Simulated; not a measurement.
# Pt on Au (Gold) (100), part 2 of 4

Aim: for Au (Gold), cut and relax a (100) slab, then find where and how strongly Pt adsorbs.

DFT PBE, scalar-relativistic, plane waves, PAW. Earlier steps stand in the parts before.

## 4. Pt at the top (Au) site

The COD entry's cell or inner coordinates are ideal or old and differ from later refinements, so a difference from it is no clean test against experiment.

File input.yaml:

```yaml
crystal:
  lattice:
    - [2.940230095, 0.0, 0.0]
    - [0.0, 2.940230095, 0.0]
    - [0.0, 0.0, 25.2371699152]
  atoms:
    - { symbol: Au, position: [0.5, 0.5, 0.3368048013] }
    - { symbol: Au, position: [0.0, 0.0, 0.4191855376] }
    - { symbol: Au, position: [0.5, 0.5, 0.5011228374] }
    - { symbol: Au, position: [0.0, 0.0, 0.5818741728] }
    - { symbol: Pt, position: [0.0, 0.0, 0.6896517092] }
basis:
  ecutwfc: 420
kpoints:
  mp_grid: { grid: [10, 10, 1] }
hamiltonian:
  xc: pbe
scf:
  occupations: { method: gaussian, width: 0.1 }
output:
  forces: true
  eigenvalues: true
relax:
  adjacent_minimum: "off"
  f_tol: 0.03
  max_steps: 70
  constraints: [{ sites: [0, 1] }]
efield:
  axis: 3
  dipole_correction: true
```

The run is started by

```bash
> dft run input.yaml --threads 2 --pin off --max-ram 5120MiB --backend cpu --events-out ev --progress --plain --runs-dir out
```

Log:

```text
Warning: RAYON_NUM_THREADS=2 ignored (pool sized by the plan → 2); use --threads N
Engine: dft, x86_64-unknown-linux-gnu
Pseudopotentials: kind: paw
Pseudopotential: Au, paw, valence charge 19, recommended cutoff 420 eV (normal), Au.paw
Pseudopotential: Pt, paw, valence charge 18, recommended cutoff 420 eV (normal), Pt.paw
Functional definition: PBE
  parameter kappa = 0.804
  parameter beta = 0.06672455060314922
  exchange = pbe_x(kappa = kappa, mu = beta*pi^2/3)
  correlation = pbe_c(beta = beta)
Crystal: 5 atoms, lattice volume = 218.174 Å³
Basis set: ecut = 420 eV, 4177 PW (Γ), exchange–correlation on 40×40×360 points (8 copies of the dense FFT grid, shifted against one another)
Bands: 57, of which v1, the nominal top of the filled ones, is band 47 counted from 1 (46 counted from 0)
Symmetry: 8 space group operations
Space group: P4mm (ITA 99), of the structure as read, at distance tolerance 6.0e-5 Å
k-points: 21 of 100
Non-local potential: Au, projectors of the file, l = 0: 3, l = 1: 2, l = 2: 2, l = 3: 1
Non-local potential: Pt, projectors of the file, l = 0: 3, l = 1: 2, l = 2: 2, l = 3: 1
PAW form: soft (Blöchl's): semilocal exchange-correlation on the pseudo side does not see the compensation charge
PAW one-centre angular grid: Au, 590 points (default); XC on 64 Gauss nodes
PAW one-centre angular grid: Pt, 590 points (default); XC on 64 Gauss nodes
Initial density: superposition of atomic densities (neutral atoms: chi_scale 0, normalization atom), corrected by the library's trained network
Initial wavefunctions: pseudopotential atomic-orbital guess
Functional: x = pbe(κ = 0.804, μ = 0.2195149727645171), c = pbe(β = 0.06672455060314922)
SCF iter   1: F=—  HF=-65118.116760 eV  |F-HF|=—  |Δ(HF+E_count)|=         —  Δρ=8.35e-3  dr2=2.29e0  ethr=1.77e-3  p=-0.020 e·Å  D=-1.70e-2 V/Å  ΔV_dip=0.43 eV  dr2_dipole=7.71e-1  V_vac-E_F(+/−)=5.35/4.92 eV  ⟨swp⟩=7.8  Hψ=5068  notcnv=0  defer=17
efield: sawtooth ramp at fractional position 0.9632 (placed from the atoms, in the widest stretch of the axis that holds none; the zero of the levels goes with the place), width 0.1000; the density the first Hamiltonian is built on has a dipole p = -0.020 e·Å; the dipole correction subtracts the counter field D = -1.70e-2 V/Å, which shifts the + side's vacuum level by +0.43 eV against the − side's; the planar-averaged density in the ramp window peaks in size at 5.3e-5 e/Å³
preconditioner: auto → LDOS  [metal: Δε(μ)=0.016 eV  Ē_g=8.114 eV  σ=0.100 eV  W_gap=0.09  n_scr=54 (ndim 8)  ℏωp=18.5 eV  f_vac=0.518  D(μ)=2.34/eV (n_scr^D=10)  β→1.0]
SCF iter   2: F=—  HF=-65118.068816 eV  |F-HF|=—  |Δ(HF+E_count)|=   4.79e-2  Δρ=6.09e-3  dr2=5.81e-1  ethr=1.77e-3  p=-0.026 e·Å  D=-2.15e-2 V/Å  ΔV_dip=0.54 eV  dr2_dipole=2.03e-1  V_vac-E_F(+/−)=5.69/5.15 eV  ⟨swp⟩=2.2  Hψ=1492  notcnv=0  defer=79
SCF iter   3: F=—  HF=-65118.054880 eV  |F-HF|=—  |Δ(HF+E_count)|=   1.39e-2  Δρ=1.45e-3  dr2=1.12e-2  ethr=6.18e-4  p=-0.021 e·Å  D=-1.72e-2 V/Å  ΔV_dip=0.43 eV  dr2_dipole=5.45e-3  V_vac-E_F(+/−)=5.50/5.07 eV  ⟨swp⟩=1.9  Hψ=1200  notcnv=0  defer=82
SCF iter   4: F=—  HF=-65118.055570 eV  |F-HF|=—  |Δ(HF+E_count)|=   6.90e-4  Δρ=4.45e-4  dr2=1.43e-3  ethr=1.20e-5  p=-0.022 e·Å  D=-1.79e-2 V/Å  ΔV_dip=0.45 eV  dr2_dipole=7.95e-5  V_vac-E_F(+/−)=5.50/5.05 eV  ⟨swp⟩=2.5  Hψ=1831  notcnv=0  defer=67
SCF iter   5: F=—  HF=-65118.055454 eV  |F-HF|=—  |Δ(HF+E_count)|=   1.16e-4  Δρ=2.12e-4  dr2=3.17e-4  ethr=1.52e-6  p=-0.021 e·Å  D=-1.75e-2 V/Å  ΔV_dip=0.44 eV  dr2_dipole=1.52e-4  V_vac-E_F(+/−)=5.52/5.08 eV  ⟨swp⟩=2.0  Hψ=1602  notcnv=0  defer=67
SCF iter   6: F=—  HF=-65118.055494 eV  |F-HF|=—  |Δ(HF+E_count)|=   3.96e-5  Δρ=5.49e-5  dr2=3.60e-5  ethr=3.37e-7  p=-0.021 e·Å  D=-1.75e-2 V/Å  ΔV_dip=0.44 eV  dr2_dipole=8.64e-6  V_vac-E_F(+/−)=5.52/5.07 eV  ⟨swp⟩=1.6  Hψ=1186  notcnv=0  defer=67
SCF iter   7: F=-65118.055502 eV  HF=-65118.055502 eV  |F-HF|=2.59e-7  |Δ(HF+E_count)|=   8.42e-6  Δρ=1.45e-5  dr2=9.39e-7  ethr=2.39e-8  p=-0.021 e·Å  D=-1.75e-2 V/Å  ΔV_dip=0.44 eV  dr2_dipole=7.89e-9  V_vac-E_F(+/−)=5.52/5.07 eV  ⟨swp⟩=14.3  Hψ=5789  notcnv=0
SCF 1 converged in 7 iterations: F = -65118.055502 eV  dr2 = 9.39e-7
relax step   1: F+E_penalty+E_count = -65118.05550234 eV  Δ(F+E_penalty+E_count) = +0.000e0 eV  max|allowed force component| = 6.788e-1 eV/Å  Δτ_max = 0.0000 Å  (7 SCF iters, dr2 threshold 2.25e-5 eV, accepted)
Initial density: handed on by an earlier stage of this run
Initial wavefunctions: those handed on with the density
iter 1 solved again at ethr=3.28e-4 eV; its pass at ethr=3.10e-3 eV (dr2=3.08e-1 eV) is discarded
SCF iter   1: F=—  HF=-65118.060380 eV  |F-HF|=—  |Δ(HF+E_count)|=         —  Δρ=7.63e-3  dr2=3.26e-1  ethr=3.28e-4  p=-0.021 e·Å  D=-1.75e-2 V/Å  ΔV_dip=0.44 eV  dr2_dipole=1.52e-1  V_vac-E_F(+/−)=5.45/5.01 eV  ⟨swp⟩=1.0  Hψ=4076  notcnv=0  defer=81
efield: sawtooth ramp at fractional position 0.9632 (handed on by an earlier solve), width 0.1000; the density the first Hamiltonian is built on has a dipole p = -0.021 e·Å; the dipole correction subtracts the counter field D = -1.75e-2 V/Å, which shifts the + side's vacuum level by +0.44 eV against the − side's; the planar-averaged density in the ramp window peaks in size at 2.1e-5 e/Å³
preconditioner: auto → LDOS  [metal: Δε(μ)=0.055 eV  Ē_g=8.253 eV  σ=0.100 eV  W_gap=0.30  n_scr=54 (ndim 8)  ℏωp=18.5 eV  f_vac=0.522  D(μ)=4.24/eV (n_scr^D=14)  β→1.0]
SCF iter   2: F=—  HF=-65118.049842 eV  |F-HF|=—  |Δ(HF+E_count)|=   1.05e-2  Δρ=3.12e-3  dr2=3.04e-2  ethr=3.28e-4  p=-0.009 e·Å  D=-7.86e-3 V/Å  ΔV_dip=0.20 eV  dr2_dipole=7.56e-3  V_vac-E_F(+/−)=5.24/5.04 eV  ⟨swp⟩=2.0  Hψ=1217  notcnv=0  defer=81
SCF iter   3: F=—  HF=-65118.047440 eV  |F-HF|=—  |Δ(HF+E_count)|=   2.40e-3  Δρ=1.74e-3  dr2=5.15e-3  ethr=3.23e-5  p=-0.010 e·Å  D=-8.32e-3 V/Å  ΔV_dip=0.21 eV  dr2_dipole=4.74e-4  V_vac-E_F(+/−)=5.27/5.06 eV  ⟨swp⟩=2.0  Hψ=1788  notcnv=0  defer=81
SCF iter   4: F=—  HF=-65118.045941 eV  |F-HF|=—  |Δ(HF+E_count)|=   1.50e-3  Δρ=2.93e-4  dr2=6.26e-4  ethr=5.48e-6  p=-0.010 e·Å  D=-7.96e-3 V/Å  ΔV_dip=0.20 eV  dr2_dipole=1.97e-4  V_vac-E_F(+/−)=5.26/5.06 eV  ⟨swp⟩=2.0  Hψ=1852  notcnv=0  defer=81
SCF iter   5: F=—  HF=-65118.045944 eV  |F-HF|=—  |Δ(HF+E_count)|=   3.77e-6  Δρ=1.50e-4  dr2=1.04e-4  ethr=6.66e-7  p=-0.009 e·Å  D=-7.42e-3 V/Å  ΔV_dip=0.19 eV  dr2_dipole=1.35e-6  V_vac-E_F(+/−)=5.25/5.06 eV  ⟨swp⟩=2.0  Hψ=1689  notcnv=0  defer=81
SCF iter   6: F=-65118.045928 eV  HF=-65118.045935 eV  |F-HF|=7.25e-6  |Δ(HF+E_count)|=   9.41e-6  Δρ=4.28e-5  dr2=1.06e-5  ethr=3.06e-8  p=-0.009 e·Å  D=-7.64e-3 V/Å  ΔV_dip=0.19 eV  dr2_dipole=5.74e-7  V_vac-E_F(+/−)=5.26/5.06 eV  ⟨swp⟩=11.8  Hψ=5873  notcnv=0
SCF 2 converged in 6 iterations: F = -65118.045928 eV  dr2 = 1.06e-5
relax step   2: F+E_penalty+E_count = -65118.04592781 eV  Δ(F+E_penalty+E_count) = +9.575e-3 eV  max|allowed force component| = 1.013e0 eV/Å  Δτ_max = 0.1085 Å  (6 SCF iters, dr2 threshold 2.88e-5 eV, rejected (line search))
SCF iter   1: F=—  HF=-65118.093874 eV  |F-HF|=—  |Δ(HF+E_count)|=         —  Δρ=3.87e-3  dr2=7.18e-2  ethr=8.70e-4  p=-0.009 e·Å  D=-7.64e-3 V/Å  ΔV_dip=0.19 eV  dr2_dipole=3.16e-2  V_vac-E_F(+/−)=5.29/5.10 eV  ⟨swp⟩=4.0  Hψ=2525  notcnv=0  defer=80
efield: sawtooth ramp at fractional position 0.9632 (handed on by an earlier solve), width 0.1000; the density the first Hamiltonian is built on has a dipole p = -0.009 e·Å; the dipole correction subtracts the counter field D = -7.64e-3 V/Å, which shifts the + side's vacuum level by +0.19 eV against the − side's; the planar-averaged density in the ramp window peaks in size at 2.1e-5 e/Å³
preconditioner: auto → LDOS  [metal: Δε(μ)=0.082 eV  Ē_g=8.194 eV  σ=0.100 eV  W_gap=0.44  n_scr=54 (ndim 8)  ℏωp=18.5 eV  f_vac=0.521  D(μ)=2.89/eV (n_scr^D=12)  β→1.0]
SCF iter   2: F=—  HF=-65118.092402 eV  |F-HF|=—  |Δ(HF+E_count)|=   1.47e-3  Δρ=2.21e-3  dr2=2.03e-2  ethr=7.64e-5  p=-0.018 e·Å  D=-1.53e-2 V/Å  ΔV_dip=0.39 eV  dr2_dipole=7.25e-3  V_vac-E_F(+/−)=5.45/5.07 eV  ⟨swp⟩=1.6  Hψ=1518  notcnv=0  defer=81
SCF iter   3: F=—  HF=-65118.090535 eV  |F-HF|=—  |Δ(HF+E_count)|=   1.87e-3  Δρ=5.37e-4  dr2=7.12e-4  ethr=2.16e-5  p=-0.015 e·Å  D=-1.21e-2 V/Å  ΔV_dip=0.30 eV  dr2_dipole=8.86e-5  V_vac-E_F(+/−)=5.38/5.07 eV  ⟨swp⟩=2.0  Hψ=1469  notcnv=0  defer=81
SCF iter   4: F=—  HF=-65118.090354 eV  |F-HF|=—  |Δ(HF+E_count)|=   1.81e-4  Δρ=1.45e-4  dr2=1.41e-4  ethr=7.58e-7  p=-0.016 e·Å  D=-1.30e-2 V/Å  ΔV_dip=0.33 eV  dr2_dipole=1.34e-6  V_vac-E_F(+/−)=5.40/5.07 eV  ⟨swp⟩=2.4  Hψ=1750  notcnv=0  defer=81
SCF iter   5: F=—  HF=-65118.090341 eV  |F-HF|=—  |Δ(HF+E_count)|=   1.27e-5  Δρ=4.99e-5  dr2=9.87e-6  ethr=1.50e-7  p=-0.015 e·Å  D=-1.28e-2 V/Å  ΔV_dip=0.32 eV  dr2_dipole=4.95e-8  V_vac-E_F(+/−)=5.40/5.07 eV  ⟨swp⟩=2.0  Hψ=1503  notcnv=0  defer=81
SCF iter   6: F=—  HF=-65118.090042 eV  |F-HF|=—  |Δ(HF+E_count)|=   2.99e-4  Δρ=1.21e-5  dr2=2.32e-6  ethr=1.05e-8  p=-0.015 e·Å  D=-1.28e-2 V/Å  ΔV_dip=0.32 eV  dr2_dipole=3.31e-7  V_vac-E_F(+/−)=5.40/5.07 eV  ⟨swp⟩=2.0  Hψ=1406  notcnv=0  defer=81
SCF iter   7: F=—  HF=-65118.090042 eV  |F-HF|=—  |Δ(HF+E_count)|=   1.27e-7  Δρ=3.08e-6  dr2=1.06e-7  ethr=2.47e-9  p=-0.015 e·Å  D=-1.28e-2 V/Å  ΔV_dip=0.32 eV  dr2_dipole=8.68e-9  V_vac-E_F(+/−)=5.40/5.07 eV  ⟨swp⟩=1.7  Hψ=1210  notcnv=0  defer=81
iter 8 did not close the SCF: its close was put off until two iterations running show no level that it waits for move by more than its bar (scf_convergence_deferred on its scf_iter line)
SCF iter   8: F=-65118.090042 eV  HF=-65118.090042 eV  |F-HF|=1.59e-8  |Δ(HF+E_count)|=   1.10e-7  Δρ=1.11e-6  dr2=1.32e-8  ethr=1.06e-10  p=-0.015 e·Å  D=-1.28e-2 V/Å  ΔV_dip=0.32 eV  dr2_dipole=5.90e-9  V_vac-E_F(+/−)=5.40/5.07 eV  ⟨swp⟩=12.5  Hψ=5071  notcnv=0
iter 9 did not close the SCF: its close was put off until two iterations running show no level that it waits for move by more than its bar (scf_convergence_deferred on its scf_iter line)
SCF iter   9: F=-65118.090042 eV  HF=-65118.090042 eV  |F-HF|=2.69e-10  |Δ(HF+E_count)|=   3.32e-8  Δρ=2.93e-7  dr2=6.27e-10  ethr=1.40e-11  p=-0.015 e·Å  D=-1.28e-2 V/Å  ΔV_dip=0.32 eV  dr2_dipole=6.60e-11  V_vac-E_F(+/−)=5.40/5.07 eV  ⟨swp⟩=4.4  Hψ=3580  notcnv=0
SCF iter  10: F=-65118.090042 eV  HF=-65118.090042 eV  |F-HF|=7.06e-10  |Δ(HF+E_count)|=  3.57e-10  Δρ=9.79e-8  dr2=1.57e-10  ethr=1.00e-12  p=-0.015 e·Å  D=-1.28e-2 V/Å  ΔV_dip=0.32 eV  dr2_dipole=5.74e-11  V_vac-E_F(+/−)=5.40/5.07 eV  ⟨swp⟩=2.2  Hψ=3216  notcnv=0
SCF 3 converged in 10 iterations: F = -65118.090042 eV  dr2 = 1.57e-10
relax step   3: F+E_penalty+E_count = -65118.09004245 eV  Δ(F+E_penalty+E_count) = -3.454e-2 eV  max|allowed force component| = 2.507e-2 eV/Å  Δτ_max = 0.0542 Å  (10 SCF iters, accepted)
SCF converged after 10 iterations
Free energy (F): -65118.090042 eV
Harris-Foulkes:  -65118.090042 eV  (|F-HF|=7.06e-10)
Internal energy: -65118.073072 eV  (E = F + TS)
E sigma→0 (E₀):  -65118.081557 eV
Entropy (-TS):   -0.016970 eV (-3.394 meV/atom)
Fermi energy:    4.678991 eV
Dipole field:    D = -0.012848 V/Å  (p = -0.015491 e·Å, saw-weighted, corrected)
Work function:   Φ+ = 5.3954 eV   Φ− = 5.0712 eV
Levels:          The Fermi level and band energies are counted from a zero that moves with the ramp; work functions are not
--- Per-component energies (eV) ---
  E_band       = -2435.932545
  E_kinetic    = 3049.430185
  E_local      = -138313.839958  (includes V_loc(G=0)·N_el)
  E_nonlocal   = 499.867760
  E_hartree    = 67730.334155
  E_xc         = -1167.291179
  E_vxc        = -1394.557692  (∫ρ·V_xc dr)
  E_paw        = -48282.207662  (= ΣΔE_a)
  E_vpaw       = -1737.227571  (= ΣTr[D̂ρ^β])
  E_aug_tail   = 0.005804  (compensation charges beyond the density's cutoff)
  E_efield     = 0.000100  (sawtooth field / dipole correction)
  E_vefield    = -0.280517  (∫n·V_field dr)
  E_ewald      = 51365.627722
  E_smearing   = -0.016970  (= −TS)
  E_closure    = 0.000000  (closes the sum)
  Σ components = -65118.090042   (vs F -65118.090042, Δ=0.00e0)
--- Forces (eV/Å), atoms counted from 1 ---
  atom   1  Au    -0.00000000     0.00000000     0.09654050
  atom   2  Au    -0.00000000     0.00000000    -0.07526075
  atom   3  Au     0.00000000     0.00000000    -0.01959992
  atom   4  Au    -0.00000000     0.00000000     0.02339142
  atom   5  Pt    -0.00000000     0.00000000    -0.02506782
  max |Σ_I F_I| component: 3.42e-6 eV/Å
--- Band table (eV; the first three rows and the last of 21) ---
  k-point 0: bands = ["-100.5602", "-100.5527", "-100.1310", "-100.0730", "-92.2587", "-52.0505", "-51.9862", "-51.9862", "-51.9690", "-51.9530", "-51.9530", "-51.6261", "-51.5117", "-51.5117", "-51.5029", "-51.5029", "-51.4850", "-46.4795", "-46.4795", "-46.3837", "-4.0297", "-2.5933", "-1.5384", "-1.3560", "-1.2920", "-0.7304", "-0.1705", "-0.0352", "0.2679", "0.5936", "0.5936", "0.8696", "1.3548", "1.3548", "1.5229", "1.5279", "1.5843", "1.8374", "2.2539", "2.2609", "2.2609", "2.7495", "2.8527", "2.8781", "2.8781", "3.2568", "4.4356", "4.4356", "4.8985", "5.0353", "6.2019", "9.5377", "10.0367", "10.5243", "11.9258", "12.1080", "14.2191"]
  k-point 1: bands = ["-100.5598", "-100.5525", "-100.1307", "-100.0727", "-92.2583", "-52.0488", "-51.9988", "-51.9846", "-51.9657", "-51.9618", "-51.9531", "-51.6254", "-51.5203", "-51.5116", "-51.5111", "-51.5023", "-51.4843", "-46.4917", "-46.4785", "-46.3827", "-3.8196", "-2.4197", "-1.4089", "-1.2268", "-1.1447", "-0.6213", "-0.0591", "0.0258", "0.3594", "0.5436", "0.6290", "0.9189", "1.0599", "1.2603", "1.5239", "1.6593", "1.8481", "1.8501", "1.9347", "2.0078", "2.4756", "2.5927", "2.5954", "2.7404", "2.9486", "3.6077", "4.2394", "4.4503", "4.7770", "5.3927", "6.6943", "9.6883", "10.2137", "10.6479", "12.0544", "12.1803", "13.9463"]
  k-point 2: bands = ["-100.5588", "-100.5521", "-100.1300", "-100.0720", "-92.2571", "-52.0460", "-52.0244", "-51.9829", "-51.9803", "-51.9647", "-51.9535", "-51.6239", "-51.5427", "-51.5343", "-51.5095", "-51.5007", "-51.4826", "-46.5235", "-46.4761", "-46.3800", "-3.2396", "-2.0392", "-1.1746", "-1.0068", "-0.7763", "-0.1261", "0.1394", "0.2266", "0.5420", "0.5655", "0.7081", "0.8508", "1.0248", "1.0366", "1.4450", "1.5692", "1.5813", "1.8125", "1.9136", "2.2746", "2.3718", "2.4240", "2.6986", "2.7062", "2.9298", "3.6212", "4.4135", "4.4725", "4.4901", "6.0864", "7.8060", "10.0252", "10.7304", "10.7842", "11.5861", "12.5061", "13.0730"]
  k-point 20: bands = ["-100.5529", "-100.5481", "-100.1251", "-100.0671", "-92.2496", "-52.0786", "-52.0786", "-52.0305", "-52.0305", "-51.9915", "-51.9883", "-51.6156", "-51.5944", "-51.5944", "-51.5863", "-51.5863", "-51.4730", "-46.5946", "-46.5946", "-46.3621", "-1.5350", "-1.4957", "-1.2297", "-1.2297", "-0.5335", "-0.4870", "-0.2697", "-0.2697", "1.0292", "1.0292", "1.2305", "1.6741", "2.0738", "2.2809", "2.2809", "2.3536", "2.6260", "3.0405", "3.0549", "3.2660", "3.2660", "3.4924", "3.5297", "4.6123", "5.7946", "6.9561", "6.9561", "9.0412", "9.0412", "9.4790", "9.5203", "9.9053", "10.0794", "10.7398", "10.7398", "11.9478", "12.2358"]
--- Relaxed structure (3 steps of the walk, 2 accepted, 0 SCFs on fresh bases) ---
  F+E_penalty+E_count = -65118.09004245 eV   max|allowed force component| = 2.507e-2 eV/Å
  atoms:
    - { symbol: Au, position: [0.49999999999999994, 0.49999999999999994, 0.33680480129999996] }
    - { symbol: Au, position: [0.0, 0.0, 0.4191855376] }
    - { symbol: Au, position: [0.49999999999999994, 0.49999999999999994, 0.5019441980414362] }
    - { symbol: Au, position: [5.602345311106576e-84, 0.0, 0.5840229508494991] }
    - { symbol: Pt, position: [1.400586327776644e-84, 0.0, 0.6878055706208057] }
```

It took 29 s on 2 threads of Intel Xeon Platinum 8488C (Sapphire Rapids), shared host; peak memory 0.6 GiB.

The steps of the relaxation:

| step | energy from step 1 (eV/cell) | largest force component (eV/Å) |
| --- | --- | --- |
| 1 | 0.0000 | 0.6788 |
| 2 | 0.0096 | 1.0128 |
| 3 | -0.0345 | 0.0251 |

Step 1 is the start. Step 2 was tried and not accepted.

From the log: work function 5.40 eV (top face), 5.07 eV (bottom face); dipole along +c -0.015 e·Å per cell.

[end of part 2 of 4]
